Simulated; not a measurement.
# CrB2Mo2: densities and their differences

For CrB2Mo2 at its listed geometry, this session asks how the density differs from that of free atoms, which states sit where, where an added electron goes, where a hole goes and how the functional moves the density.

Computed with an electronic-structure code (DFT PBEsol, scalar-relativistic, plane waves, PAW, unless a step's input says otherwise).

## (1) The starting structure

Symmetry: P4/mbm, No. 127, tetragonal system. Conventional cell: a = 5.808 Å, b = 5.808 Å, c = 3.114 Å, α = 90.00°, β = 90.00°, γ = 90.00°. Cr (site symmetry 4/m) is surrounded by 4 B at 2.34 Å and 8 Mo at 2.65 Å. Around B (site symmetry m2m) lie 1 B at 1.88 Å and 6 Mo at 2.32 to 2.33 Å and 2 Cr at 2.34 Å. Mo (site symmetry m2m) is surrounded by 6 B at 2.32 to 2.33 Å and 4 Cr at 2.65 Å.

Coordinates:

```xyz
10
Lattice="5.8078 0.0000 0.0000 0.0000 5.8078 0.0000 0.0000 0.0000 3.1144" Properties=species:S:1:pos:R:3 pbc="T T T"
Cr    2.9039    2.9039    0.0000
Cr    0.0000    0.0000    0.0000
B     3.5670    0.6631    0.0000
B     2.2408    5.1447    0.0000
B     0.6631    2.2408    0.0000
B     5.1447    3.5670    0.0000
Mo    1.0278    3.9317    1.5572
Mo    4.7800    1.8761    1.5572
Mo    3.9317    4.7800    1.5572
Mo    1.8761    1.0278    1.5572
```

The structure comes from the Materials Project (structure only).

## (2) The base run

input.yaml

```yaml
crystal:
  lattice:
    - [5.80779667, 0.0, 0.0]
    - [0.0, 5.80779667, 0.0]
    - [0.0, 0.0, 3.11437649]
  atoms:
    - { symbol: Cr, position: [0.5, 0.5, 0.0] }
    - { symbol: Cr, position: [0.0, 0.0, 0.0] }
    - { symbol: B, position: [0.61416929, 0.1141693, 0.0] }
    - { symbol: B, position: [0.38583071, 0.8858307, 0.0] }
    - { symbol: B, position: [0.1141693, 0.38583071, 0.0] }
    - { symbol: B, position: [0.8858307, 0.61416929, 0.0] }
    - { symbol: Mo, position: [0.17697033, 0.67697033, 0.5] }
    - { symbol: Mo, position: [0.82302967, 0.32302967, 0.5] }
    - { symbol: Mo, position: [0.67697033, 0.82302967, 0.5] }
    - { symbol: Mo, position: [0.32302967, 0.17697033, 0.5] }
basis:
  ecutwfc: 420
  fft_grid_basis: typed
kpoints:
  mp_grid: { grid: [6, 6, 12] }
hamiltonian:
  xc: pbesol
scf:
  occupations: { method: gaussian, width: 0.05 }
output:
  forces: true
  stress: true
  eigenvalues: true
  bader: true
  write_density: true
  volumetric_format: npy
  elf: true
```

On the command line:

```sh
> dft run input.yaml --threads 2 --pin off --max-ram 4096MiB --backend cpu --events-out ev --progress --plain --runs-dir out
```

Output, cut to the lines that bear on the results:

```text
Warning: RAYON_NUM_THREADS=2 ignored (pool sized by the plan → 2); use --threads N
[...]
Pseudopotentials: kind: paw
Pseudopotential: Cr, paw, valence charge 14, recommended cutoff 420 eV (normal), Cr.paw
Pseudopotential: B, paw, valence charge 3, recommended cutoff 420 eV (normal), B.paw
Pseudopotential: Mo, paw, valence charge 14, recommended cutoff 420 eV (normal), Mo.paw
Functional definition: PBEsol
[...]
Crystal: 10 atoms, lattice volume = 105.049 Å³
Basis set: ecut = 420 eV, 2047 PW (Γ), exchange–correlation on 80×80×48 points (8 copies of the dense FFT grid, shifted against one another)
Bands: 58, of which v1, the nominal top of the filled ones, is band 48 counted from 1 (47 counted from 0)
Symmetry: 16 space group operations
Space group: P4/mbm (ITA 127), of the structure as read, at distance tolerance 4.7e-5 Å
k-points: 70 of 432
[...]
SCF iter   1: F=—  HF=-26903.913299 eV  |F-HF|=—  |Δ(HF+E_count)|=         —  Δρ=7.71e-3  dr2=1.05e-1  ethr=1.77e-3  ⟨swp⟩=5.9  Hψ=14126  notcnv=0
[...]
SCF iter   7: F=-26903.901924 eV  HF=-26903.901924 eV  |F-HF|=5.07e-9  |Δ(HF+E_count)|=   3.88e-8  Δρ=2.27e-6  dr2=5.22e-9  ethr=1.04e-10  ⟨swp⟩=8.2  Hψ=14117  notcnv=0
[...]
SCF converged after 7 iterations
Free energy (F): -26903.901924 eV
[...]
E sigma→0 (E₀):  -26903.896819 eV
Entropy (-TS):   -0.010210 eV (-1.021 meV/atom)
Fermi energy:    19.944869 eV
[...]
--- Forces (eV/Å), atoms counted from 1 ---
  atom   1  Cr    -0.00000000    -0.00000000     0.00000000
  atom   2  Cr     0.00000000     0.00000000     0.00000000
  atom   3  B      0.05514029     0.05514029     0.00000000
  atom   4  B     -0.05514029    -0.05514029     0.00000000
  atom   5  B      0.05514029    -0.05514029     0.00000000
  atom   6  B     -0.05514029     0.05514029     0.00000000
  atom   7  Mo     0.00306700     0.00306700     0.00000000
  atom   8  Mo    -0.00306700    -0.00306700     0.00000000
[...]
--- Stress (GPa, compression-positive) ---
       -4.463054       0.000000       0.000000
        0.000000      -4.463054       0.000000
        0.000000       0.000000      -5.429075
  P = ⅓ Tr σ = -4.7851 GPa (-47.851 kbar)
--- Band table (eV; the first three rows and the last of 70) ---
[...]
--- Bader charges: 10 sites ---
  site symbol  charge [e]  shift [e]
     0     Cr      0.5026     0.0030
     1     Cr      0.5026     0.0030
     2      B     -0.8561     0.0007
     3      B     -0.8562     0.0007
     4      B     -0.8561     0.0007
     5      B     -0.8562     0.0007
     6     Mo      0.6049     0.0021
     7     Mo      0.6048     0.0021
     8     Mo      0.6048     0.0021
     9     Mo      0.6048     0.0021
  estimated error of the sums over rays = 6.9e-4 e
```

Run time: 92 s. Hardware: 2 threads of Arm Neoverse N1, shared host; peak memory 0.67 GiB.

## (3) Density, ELF and deformation density

Density in a lattice plane of the grid's cell (edges 5.81 and 5.81 Å, at 0.000 of the third edge), which holds Cr and B.

Ten even steps from ' ' (0.26 e/Å³) to '@' (22.69 e/Å³):
```
**==..                                      ::==
....                                          ..
                                                
                                                
                                                
                                                
                                                
                      ......                    
                    ::==**==..                  
                    --##@@##--                  
                    ..==**==::                  
                      ......                    
                                                
                                                
                                                
                                                
                                                
....                                          ..
**==::                                      ..==
@@##--                                      --##
```
Columns run along the first of these edges and rows up along the second, over one cell in 24 and 20 even steps from the bottom left corner. Atoms in the plane (fractional): Cr at (0.50, 0.50), Cr at (0.00, 0.00), B at (0.61, 0.11), B at (0.39, 0.89), B at (0.11, 0.39), B at (0.89, 0.61).

ELF in the same plane.

Ten even steps from '0' (0.01) to '9' (0.97):
```
986214663125766555431268
653125751002665444432134
111236752003664333343211
222345665446654333455543
654334567776654334567776
654333455543222345665446
664333343211111236752003
665444432134653125751002
766555431268986214663125
776566631379997313666567
752136641268986213455566
620015752135643123444456
630025763211111234333346
664456654322234555433345
667776543345667776543345
234555433345664456654322
111234333346630025763211
643123444456620015752135
986213455566752136641268
997313666567776566631379
```
Columns run along the first of these edges and rows up along the second, over one cell in 24 and 20 even steps from the bottom left corner. Atoms in the plane (fractional): Cr at (0.50, 0.50), Cr at (0.00, 0.00), B at (0.61, 0.11), B at (0.39, 0.89), B at (0.11, 0.39), B at (0.89, 0.61).

Both are smooth fields of the valence electrons: close to the nuclei they are not physical.

The highest ELF values outside the cores: 0.74 on the B–B line, 0.9 Å from B; 0.70 beside B, off the lines to its neighbours, 0.8 Å from B; 0.70 on the B–Cr line, 0.8 Å from B.

The reference for the deformation density is the superposition of neutral spherical atoms (taken from a run stopped after its first cycle, not shown).

Deformation density: the crystal less neutral atoms. These are valence pseudo-densities (PAW): inside the atomic spheres they are not the true ones.

Deformation density in a lattice plane of the grid's cell (edges 5.81 and 5.81 Å, at 0.000 of the third edge), which holds Cr and B.

Ten even steps from ' ' (-433.84 × 10⁻³ e/Å³) to '@' (77.21 × 10⁻³ e/Å³):
```
::--::==##@@@@@@@@%%%%@@@@@@@@@@@@@@@@@@%%**==::
::++**##%%@@@@@@%%++**%%@@@@@@@@@@@@@@@@@@##++..
**##%%@@@@@@@@@@%%####%%@@@@@@%%%%%%@@@@@@@@##**
@@@@@@@@@@@@@@@@@@@@@@@@@@@@@@%%%%%%@@@@@@@@@@@@
@@@@@@@@@@@@@@@@@@@@@@@@@@@@@@@@@@@@@@@@@@@@@@@@
@@@@@@%%%%%%@@@@@@@@@@@@@@@@@@@@@@@@@@@@@@@@@@@@
@@@@@@%%%%%%@@@@@@@@##****##%%@@@@@@@@@@%%####%%
@@@@@@@@@@@@@@@@@@##++..::++**##%%@@@@@@%%++**%%
@@@@@@@@@@@@@@@@%%**==::::--::==##@@@@@@@@%%%%@@
@@@@@@@@@@@@@@@@##--::..  ..::--##@@@@@@@@@@@@@@
@@@@%%%%@@@@@@@@##==::--::::==**%%@@@@@@@@@@@@@@
@@%%**++%%@@@@@@%%##**++::..++##@@@@@@@@@@@@@@@@
@@%%####%%@@@@@@@@@@%%##****##@@@@@@@@%%%%%%@@@@
@@@@@@@@@@@@@@@@@@@@@@@@@@@@@@@@@@@@@@%%%%%%@@@@
@@@@@@@@@@@@@@@@@@@@@@@@@@@@@@@@@@@@@@@@@@@@@@@@
@@@@@@@@@@@@@@%%%%%%@@@@@@@@@@@@@@@@@@@@@@@@@@@@
****##@@@@@@@@%%%%%%@@@@@@%%####%%@@@@@@@@@@%%##
::..++##@@@@@@@@@@@@@@@@@@%%**++%%@@@@@@%%##**++
::::==**%%@@@@@@@@@@@@@@@@@@%%%%@@@@@@@@##==::--
  ..::--##@@@@@@@@@@@@@@@@@@@@@@@@@@@@@@##--::..
```
Columns run along the first of these edges and rows up along the second, over one cell in 24 and 20 even steps from the bottom left corner. Atoms in the plane (fractional): Cr at (0.50, 0.50), Cr at (0.00, 0.00), B at (0.61, 0.11), B at (0.39, 0.89), B at (0.11, 0.39), B at (0.89, 0.61).

**Describe the bonding charge.**

- B–B (1.88 Å): Δρ is +0.08 e/Å³ at the midpoint.
- B–Mo (2.32 Å): Δρ is +0.02 e/Å³ at the midpoint, so little bond charge builds up halfway.
- B–Cr (2.34 Å): Δρ is +0.03 e/Å³ at the midpoint.
- The rearranged charge, half the integral of |Δρ|, is about 0.30 e an atom.
- Bader charges: Cr +0.50, B −0.86 and Mo +0.60 e.

## (4) Energy-resolved densities and projections

The windows are set from the levels of the base run, in eV from its Fermi level.

input.yaml: that of step 2 with these lines changed.

```diff
@@ -25,9 +25,27 @@
   occupations: { method: gaussian, width: 0.05 }
+  n_extra_bands: 10
 output:
   forces: true
-  stress: true
+  stress: false
   eigenvalues: true
-  bader: true
-  write_density: true
+  bader: false
+  write_density: false
   volumetric_format: npy
-  elf: true
+  band_densities:
+    - { e_range: [-0.25, 0.25] }
+    - { e_range: [-1.2, 0.0] }
+    - { e_range: [0.0, 1.2] }
+    - { e_range: [-8.44, -5.61] }
+    - { e_range: [-5.61, -2.81] }
+    - { e_range: [-11.89, -9.18] }
+  dos:
+    e_range: [-30, 8]
+    de: 0.02
+    method: { smearing: { sigma: 0.03, scheme: gaussian } }
+    projected: { site_lists: { B: [B], Cr: [Cr], Mo: [Mo] } }
+checkpoint:
+  read: start.run
+  write: ck
+  compress: false
+  write_wavefunctions: false
+  write_every: 100000
```

On the command line:

```sh
> dft run input.yaml --threads 2 --pin off --max-ram 4096MiB --backend cpu --events-out ev --progress --plain --runs-dir out
```

Output, cut to the lines that bear on the results:

```text
Warning: RAYON_NUM_THREADS=2 ignored (pool sized by the plan → 2); use --threads N
scf.n_extra_bands = 10 over 48 filled bands (N_el = 96.0): the run solves 58 bands
[...]
[... 5 set-up lines as earlier in the session ...]
[...]
Crystal: 10 atoms, lattice volume = 105.049 Å³
Basis set: ecut = 420 eV, 2047 PW (Γ), exchange–correlation on 80×80×48 points (8 copies of the dense FFT grid, shifted against one another)
Bands: 58, of which v1, the nominal top of the filled ones, is band 48 counted from 1 (47 counted from 0)
[... 2 set-up lines as earlier in the session ...]
[...]
  atom   3  B      0.05513713     0.05513713     0.00000000
  atom   4  B     -0.05513713    -0.05513713     0.00000000
  atom   5  B      0.05513713    -0.05513713     0.00000000
  atom   6  B     -0.05513713     0.05513713     0.00000000
  atom   7  Mo     0.00305827     0.00305827     0.00000000
  atom   8  Mo    -0.00305827    -0.00305827     0.00000000
[...]
--- Band table (eV; the first three rows and the last of 70) ---
[...]
--- Band densities, each state counted as filled ---
  window                                       electrons  max residual (eV)  cut levels
  e_range: [-0.25, 0.25]                        3.379630             7.0e-5           0
  e_range: [-1.2, 0]                            5.287037             1.6e-6           0
  e_range: [0, 1.2]                            10.300926             8.2e-5           0
  e_range: [-8.44, -5.61]                       7.736111             1.8e-6           0
  e_range: [-5.61, -2.81]                      21.097222             1.8e-6           0
  e_range: [-11.89, -9.18]                      4.000000             1.1e-6           0
```

It took 44 s on 2 threads of Arm Neoverse N1, shared host; peak memory 0.7 GiB.

```tsv
window (eV from the Fermi level)	what it holds	electrons a cell	main Löwdin character
−11.9 to −9.2 eV	a separate group of bands	4.00	B 2s (40 %), Mo 4d (20 %) and Mo 5s (15 %)
−8.4 to −5.6 eV	the lower third of the occupied valence band	7.74	Mo 4d (35 %), B 2p (30 %) and B 2s (15 %)
−5.6 to −2.8 eV	the middle third of the occupied valence band	21.10	Mo 4d (50 %), B 2p (30 %) and Cr 3d (15 %)
−1.2 to 0.0 eV	the filled states just under the Fermi level	5.29	Cr 3d (50 %) and Mo 4d (45 %)
−0.25 to +0.25 eV	the states at the Fermi level	3.38	Cr 3d (50 %) and Mo 4d (45 %)
0.0 to +1.2 eV	the empty states just over the Fermi level	10.30	Cr 3d (50 %) and Mo 4d (40 %)
```

Density of the states at the Fermi level, scaled to one electron a cell, in a lattice plane of the grid's cell (edges 5.81 and 5.81 Å, at 0.000 of the third edge), which holds Cr and B.

Values in 10⁻³ per Å³, 12 rows by 12 columns:
```
152.10  50.46  12.58   3.91   2.87   2.30   3.16   3.46   2.71   1.70   6.46  50.46
 21.06   6.46   2.80   1.98   2.61   2.87   2.66   2.71   2.66   1.48   2.80  12.58
  3.19   1.70   1.48   1.26   1.98   3.91   3.19   1.70   1.48   1.26   1.98   3.91
  2.66   2.71   2.66   1.48   2.80  12.58  21.06   6.46   2.80   1.98   2.61   2.87
  3.16   3.46   2.71   1.70   6.46  50.46 152.10  50.46  12.58   3.91   2.87   2.30
  2.14   3.16   2.66   3.19  21.06 152.10 365.23 152.10  21.06   3.19   2.66   3.16
  3.16   2.30   2.87   3.91  12.58  50.46 152.10  50.46   6.46   1.70   2.71   3.46
  2.66   2.87   2.61   1.98   2.80   6.46  21.06  12.58   2.80   1.48   2.66   2.71
  3.19   3.91   1.98   1.26   1.48   1.70   3.19   3.91   1.98   1.26   1.48   1.70
 21.06  12.58   2.80   1.48   2.66   2.71   2.66   2.87   2.61   1.98   2.80   6.46
152.10  50.46   6.46   1.70   2.71   3.46   3.16   2.30   2.87   3.91  12.58  50.46
365.23 152.10  21.06   3.19   2.66   3.16   2.14   3.16   2.66   3.19  21.06 152.10
```
Columns run along the first of these edges and rows up along the second, over one cell in 12 and 12 even steps from the bottom left corner. Atoms in the plane (fractional): Cr at (0.50, 0.50), Cr at (0.00, 0.00), B at (0.61, 0.11), B at (0.39, 0.89), B at (0.11, 0.39), B at (0.89, 0.61).

Projected on a minimal set of atomic orbitals (Löwdin), they are Cr 3d (50 %) and Mo 4d (45 %). In space (atomic cells sized by Bader volumes) the density divides as Cr about 45 %, Mo about 45 % and B about 10 %. It nearly vanishes midway along B–B contacts. 

## (5) Adding 0.25 electron a cell

A uniform background keeps the cell neutral, and the atoms stay fixed.

input.yaml: that of step 2 with these lines changed.

```diff
@@ -16,2 +16,3 @@
     - { symbol: Mo, position: [0.32302967, 0.17697033, 0.5] }
+total_charge: -0.25
 basis:
@@ -32,2 +33 @@
   volumetric_format: npy
-  elf: true
```

On the command line:

```sh
> dft run input.yaml --threads 2 --pin off --max-ram 4096MiB --backend cpu --events-out ev --progress --plain --runs-dir out
```

Output, cut to the lines that bear on the results:

```text
Warning: RAYON_NUM_THREADS=2 ignored (pool sized by the plan → 2); use --threads N
[...]
[... 5 set-up lines as earlier in the session ...]
[...]
Crystal: 10 atoms, lattice volume = 105.049 Å³
Basis set: ecut = 420 eV, 2047 PW (Γ), exchange–correlation on 80×80×48 points (8 copies of the dense FFT grid, shifted against one another)
Bands: 59, of which v1, the nominal top of the filled ones, is band 48 counted from 1 (47 counted from 0)
[... 2 set-up lines as earlier in the session ...]
k-points: 70 of 432
[...]
  atom   4  B     -0.04665761    -0.04665761     0.00000000
  atom   5  B      0.04665761    -0.04665761     0.00000000
  atom   6  B     -0.04665761     0.04665761     0.00000000
  atom   7  Mo    -0.01531145    -0.01531145     0.00000000
  atom   8  Mo     0.01531145     0.01531145     0.00000000
[...]
--- Stress (GPa, compression-positive) ---
       -6.684379       0.000000       0.000000
        0.000000      -6.684379       0.000000
        0.000000       0.000000      -7.816246
  P = ⅓ Tr σ = -7.0617 GPa (-70.617 kbar)
--- Band table (eV; the first three rows and the last of 70) ---
[...]
--- Bader charges: 10 sites ---
  site symbol  charge [e]  shift [e]
     0     Cr      0.4784     0.0030
     1     Cr      0.4784     0.0030
     2      B     -0.8708     0.0006
     3      B     -0.8708     0.0006
     4      B     -0.8708     0.0006
     5      B     -0.8708     0.0006
     6     Mo      0.5692     0.0022
     7     Mo      0.5691     0.0022
     8     Mo      0.5691     0.0022
     9     Mo      0.5691     0.0022
  estimated error of the sums over rays = 6.9e-4 e
```

Wall time 91 s (2 threads of Arm Neoverse N1, shared host); peak memory 0.67 GiB.

Change of density for each electron added.

Density after less before, for each carrier, in a lattice plane of the grid's cell (edges 5.81 and 5.81 Å, at 0.000 of the third edge), which holds Cr and B.

Ten even steps from ' ' (4.41 × 10⁻³ per Å³) to '@' (64.70 × 10⁻³ per Å³):
```
%%++**++..    ......                      ..::**
##::....      ....    ..                    ::##
--..          ....    ..                    ..--
                ........                      ..
                                                
                      ..                ........
                    ..----..          ....    ..
                    ::####::....      ....    ..
                  ..::**%%++**++..    ......    
      ..        ..++%%%%@@%%%%++..        ..    
      ......    ..++**++%%**::..                
  ..    ....      ....::####::                  
  ..    ....          ..----..                  
  ........                ..                    
                                                
  ..                      ........              
----..                    ..    ....          ..
####::                    ..    ....      ....::
%%**::..                      ......    ..++**++
@@%%%%++..        ..          ..        ..++%%%%
```
Columns run along the first of these edges and rows up along the second, over one cell in 24 and 20 even steps from the bottom left corner. Atoms in the plane (fractional): Cr at (0.50, 0.50), Cr at (0.00, 0.00), B at (0.61, 0.11), B at (0.39, 0.89), B at (0.11, 0.39), B at (0.89, 0.61).

**Where does the doped charge go?**

In space (atomic cells sized by Bader volumes, not orbital character) the change of density that the added electron brings, screening included, divides as Mo about 55 %, B about 25 % and Cr about 20 %; this need not match the band edge's orbital character. Outside the cores it is densest at the edge of the Cr core regions. There is almost no counter-flow of charge.

[end of part 1 of 2]
